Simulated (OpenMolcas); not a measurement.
# Pa⁴⁺ among point charges: CASSCF levels and susceptibility

Aim: the splitting of the states of Pa⁴⁺ in the field of 7 point charges, its lowest levels with spin-orbit coupling and its magnetic susceptibility.

Program: OpenMolcas 26.06. Level of theory: state-averaged CASSCF, spin-orbit coupling by RASSI with atomic mean-field integrals. These are calculated values, not measurements, unless marked.

**1. The system**

* Species: Pa⁴⁺ (protactinium, Z = 91, 87 electrons)
* Basis: ANO-RCC-VDZP [8s7p5d3f1g], 84 functions
* Scalar Hamiltonian: DKH2, point nucleus
* Inactive shells: 1s 2s 2p 3s 3p 3d 4s 4p 4d 4f 5s 5p 5d 6s 6p
* Active space: 1 electron in 7 orbitals (5f)
* Some configurations of this space: 5f
* Orbitals: optimised for the highest spin of each parity, averaged over all roots

Outer shells as boxes (Hund's rule):

5f
```
5f [↑ ][  ][  ][  ][  ][  ][  ]
```

The ion sits among 7 point charges of -1 e arranged as a pentagonal bipyramid (D5h), 2.51 Å from the ion, with the axial distance 2.284 Å.

The work runs as a chain of OpenMolcas steps in one folder; each step below is one input file. Labels, J, g values, rates, χT and fits are worked out afterwards by a script from the matrices that RASSI stores.

**2. Basis and integrals**

Input file a.inp:

```
&GATEWAY
Coord
1

Pa 0.0 0.0 0.0
Basis=ANO-RCC-VDZP
Group=NoSym
NoMove
AngMom=0.0 0.0 0.0
AMFI
XField
7 Angstrom 0
2.510000 0.000000 0.000000 -1.000000
0.775633 2.387152 0.000000 -1.000000
-2.030633 1.475341 0.000000 -1.000000
-2.030633 -1.475341 0.000000 -1.000000
0.775633 -2.387152 0.000000 -1.000000
0.000000 0.000000 2.284100 -1.000000
0.000000 0.000000 -2.284100 -1.000000
&SEWARD
```

Launch:

```sh
> OMP_NUM_THREADS=1 MOLCAS_MEM=2252 MOLCAS_PROJECT=a pymolcas a.inp > a.log
```

Output:

```text
Basis set label: PA.ANO-RCC...8S7P5D3F1G.

      Electronic valence basis set:
      ------------------
      Associated Effective Charge  91.000000 au
      Associated Actual Charge     91.000000 au
      Nuclear Model: Point charge

      Shell  nPrim  nBasis  Cartesian Spherical Contaminant
         s      27       8        X
         p      24       7        X
         d      18       5                 X
         f      14       3                 X
         g       6       1                 X
                  Relativistic Douglas-Kroll-Hess integrals:
                    - DKH order of Hamiltonian: 2
                    - DKH order of Properties : 0
                  Atomic mean-field integrals
```

**3. CASSCF: doublets, 7 roots**

Input file a.inp:

```
&RASSCF
FileOrb=start.orb
Symmetry=1
Spin=2
nActEl=1 0 0
Inactive=43
Ras2=7
CIRoot=7 7 1
SDav=7
CIMx=300
Iter=120 100
PrWF=0.3
OrbListing=Nothing
MaxOrb=0
>>> COPY $Project.JobIph JOB001
```

Launch:

```sh
> OMP_NUM_THREADS=1 MOLCAS_MEM=2252 MOLCAS_PROJECT=a pymolcas a.inp > a.log
```

start.orb holds the contracted functions of the basis, ordered by shell, or the orbitals of the step before.

Output, shortened:

```text
[...]
      Number of active orbitals                  7
[...]
      Spin quantum number                      0.5
[...]
      Active orbitals                            7
[...]
      Number of CSFs                             7
      Number of root(s) required                 7
[...]
      Convergence after 11 iterations
[...]
      Natural orbitals and occupation numbers for root  1
      sym 1:  -0.000000   1.000000  -0.000000  -0.000000  -0.000000  -0.000000  -0.000000
      Natural orbitals and occupation numbers for root  2
      sym 1:  -0.000000   0.000000  -0.000000  -0.000000   0.000000   1.000000  -0.000000
      Natural orbitals and occupation numbers for root  3
      sym 1:  -0.000000   0.000000   1.000000   0.000000   0.000000   0.000000   0.000000
::    RASSCF root number  1 Total energy: -27181.50116625
::    RASSCF root number  2 Total energy: -27181.50116625
::    RASSCF root number  3 Total energy: -27181.49665194
::    RASSCF root number  4 Total energy: -27181.49665193
::    RASSCF root number  5 Total energy: -27181.49629294
::    RASSCF root number  6 Total energy: -27181.49629294
::    RASSCF root number  7 Total energy: -27181.49275576
```

**4. State interaction with spin-orbit coupling**

Input file a.inp:

```
&RASSI
NrOfJobIphs=1 7
1 2 3 4 5 6 7
IphNames
JOB001
EJob
SpinOrbit
DIPRint=1.0
SOCoupling=1000.0
Subsets=2
Property=9
'ANGMOM' 1 'ANGMOM' 2 'ANGMOM' 3 'MLTPL  1' 1 'MLTPL  1' 2 'MLTPL  1' 3
'AMFI' 1 'AMFI' 2 'AMFI' 3
SOProperty=3
'ANGMOM' 1 'ANGMOM' 2 'ANGMOM' 3
```

Output, shortened:

```text
SPIN-FREE ENERGIES:
  (Shifted by EMIN (a.u.) =     -27181.5011662490)
 SF State       Relative EMIN(au)   Rel lowest level(eV)    D:o, cm**(-1)      L_eff
     1             0.0000000000        0.0000000000              0.0000         3.0
     2             0.0000000000        0.0000000000              0.0000         3.0
     3             0.0045143103        0.1228406424            990.7766         3.0
     4             0.0045143144        0.1228407538            990.7775         3.0
     5             0.0048733132        0.1326096081           1069.5686         3.0
     6             0.0048733132        0.1326096081           1069.5686         3.0
     7             0.0084104900        0.2288610923           1845.8892         3.0
     Dipole printing threshold changed to   1.00000000E+00
[...]
Eigenvalues of complex Hamiltonian:
   -----------------------------------
  (Shifted by EMIN (a.u.) =     -27181.5011662490)
 SO State       Relative EMIN(au)   Rel lowest level(eV)    D:o, cm**(-1)     J-value
     1            -0.0153561250        0.0000000000              0.0000         2.1
     2            -0.0153561250        0.0000000000              0.0000         2.1
     3            -0.0125987492        0.0750320173            605.1740         1.2
     4            -0.0125987492        0.0750320173            605.1740         1.2
     5            -0.0106330603        0.1285211377           1036.5929         2.5
     6            -0.0106330603        0.1285211377           1036.5929         2.5
     7             0.0131829031        0.7765865162           6263.5927         2.6
     8             0.0131829031        0.7765865162           6263.5927         2.6
     9             0.0158134995        0.8481686904           6840.9418         3.2
    10             0.0158134995        0.8481686904           6840.9418         3.2
    11             0.0173949659        0.8912025832           7188.0336         1.4
[...]
```

These steps: 4.5 s of run time, 1 thread of Arm Neoverse V1, shared host.

States without spin-orbit coupling:

```
  state  degeneracy  E (cm-1)  free-ion L (%)
doublet           2         0         F (100)
doublet           2       991         F (100)
doublet           2      1070         F (100)
doublet           1      1846         F (100)
```

With spin-orbit coupling:

```tsv
E (cm-1)	Degeneracy	2S+1	J	abs mJ (%)	g
0.0	2	2	2.50	3/2 (100)	0.00 0.00 2.46
605.2	2	2	2.50	5/2 (100)	0.00 0.00 4.38
1037	2	2	2.50	1/2 (100)	0.73 2.60 2.60
6264	2	2	3.50	5/2 (100)	0.00 0.00 5.62
6841	2	2	3.50	3/2 (100)	0.00 0.00 3.54
7188	2	2	3.50	7/2 (100)	0.00 0.00 8.00
7624	2	2	3.49	1/2 (100)	1.27 4.61 4.61
```

Principal g values are given for doublets only; a zero marks a field direction without first-order Zeeman splitting.

Powder χT (cm³ K/mol): 0.19 at 2 K, 0.19 at 5 K, 0.20 at 10 K, 0.21 at 20 K, 0.24 at 50 K, 0.29 at 100 K, 0.34 at 150 K, 0.39 at 200 K, 0.44 at 250 K, 0.49 at 300 K.

Stevens parameters of the J = 5/2 multiplet, 1037 cm⁻¹ wide (cm⁻¹): B20 = -1.334e+01, B40 = 3.189e+00.

Orbitals of the lowest block (energies include the constant potential of the surroundings):

```
shell     space  energy (hartree)  mean occupation  ⟨r²⟩ (bohr²)
   1s  inactive        -4149.4057            2.000      0.000241
   2s  inactive         -780.0139            2.000       0.00396
   2p  inactive         -656.7131            6.000       0.00350
   3s  inactive         -199.2510            2.000        0.0258
   3p  inactive         -164.2435            6.000        0.0273
   3d  inactive         -130.7036           10.000        0.0230
   4s  inactive          -51.9751            2.000         0.120
   4p  inactive          -40.2784            6.000         0.138
   4d  inactive          -27.4422           10.000         0.152
   4f  inactive          -13.9858           14.000         0.153
   5s  inactive          -11.8660            2.000         0.527
   5p  inactive           -8.1447            6.000         0.658
   5d  inactive           -3.7853           10.000         0.928
   5f      RAS2                              1.000          2.25
   6s  inactive           -1.8343            2.000          2.54
   6p  inactive           -0.7839            6.000          3.49
```

**5. Outcome**

| quantity | value |
| --- | --- |
| method | CASSCF |
| spin-free ground state | doublet, 2-fold in its orbital part |
| first state of the same spin within the active space | doublet at 991 cm⁻¹ |
| lowest level | 2-fold, g = 0.00, 0.00, 2.46 |
| next level | 605.2 cm⁻¹ |
| χT at 300 K | 0.49 cm³ K/mol |
| effective moment at 300 K | 1.97 μB |

The spin-free ground state (doublet) comes to 100 % from free-ion F terms and keeps the highest spin of the shell. Point charges carry no covalency, so the field is a model and not that of real ligands.
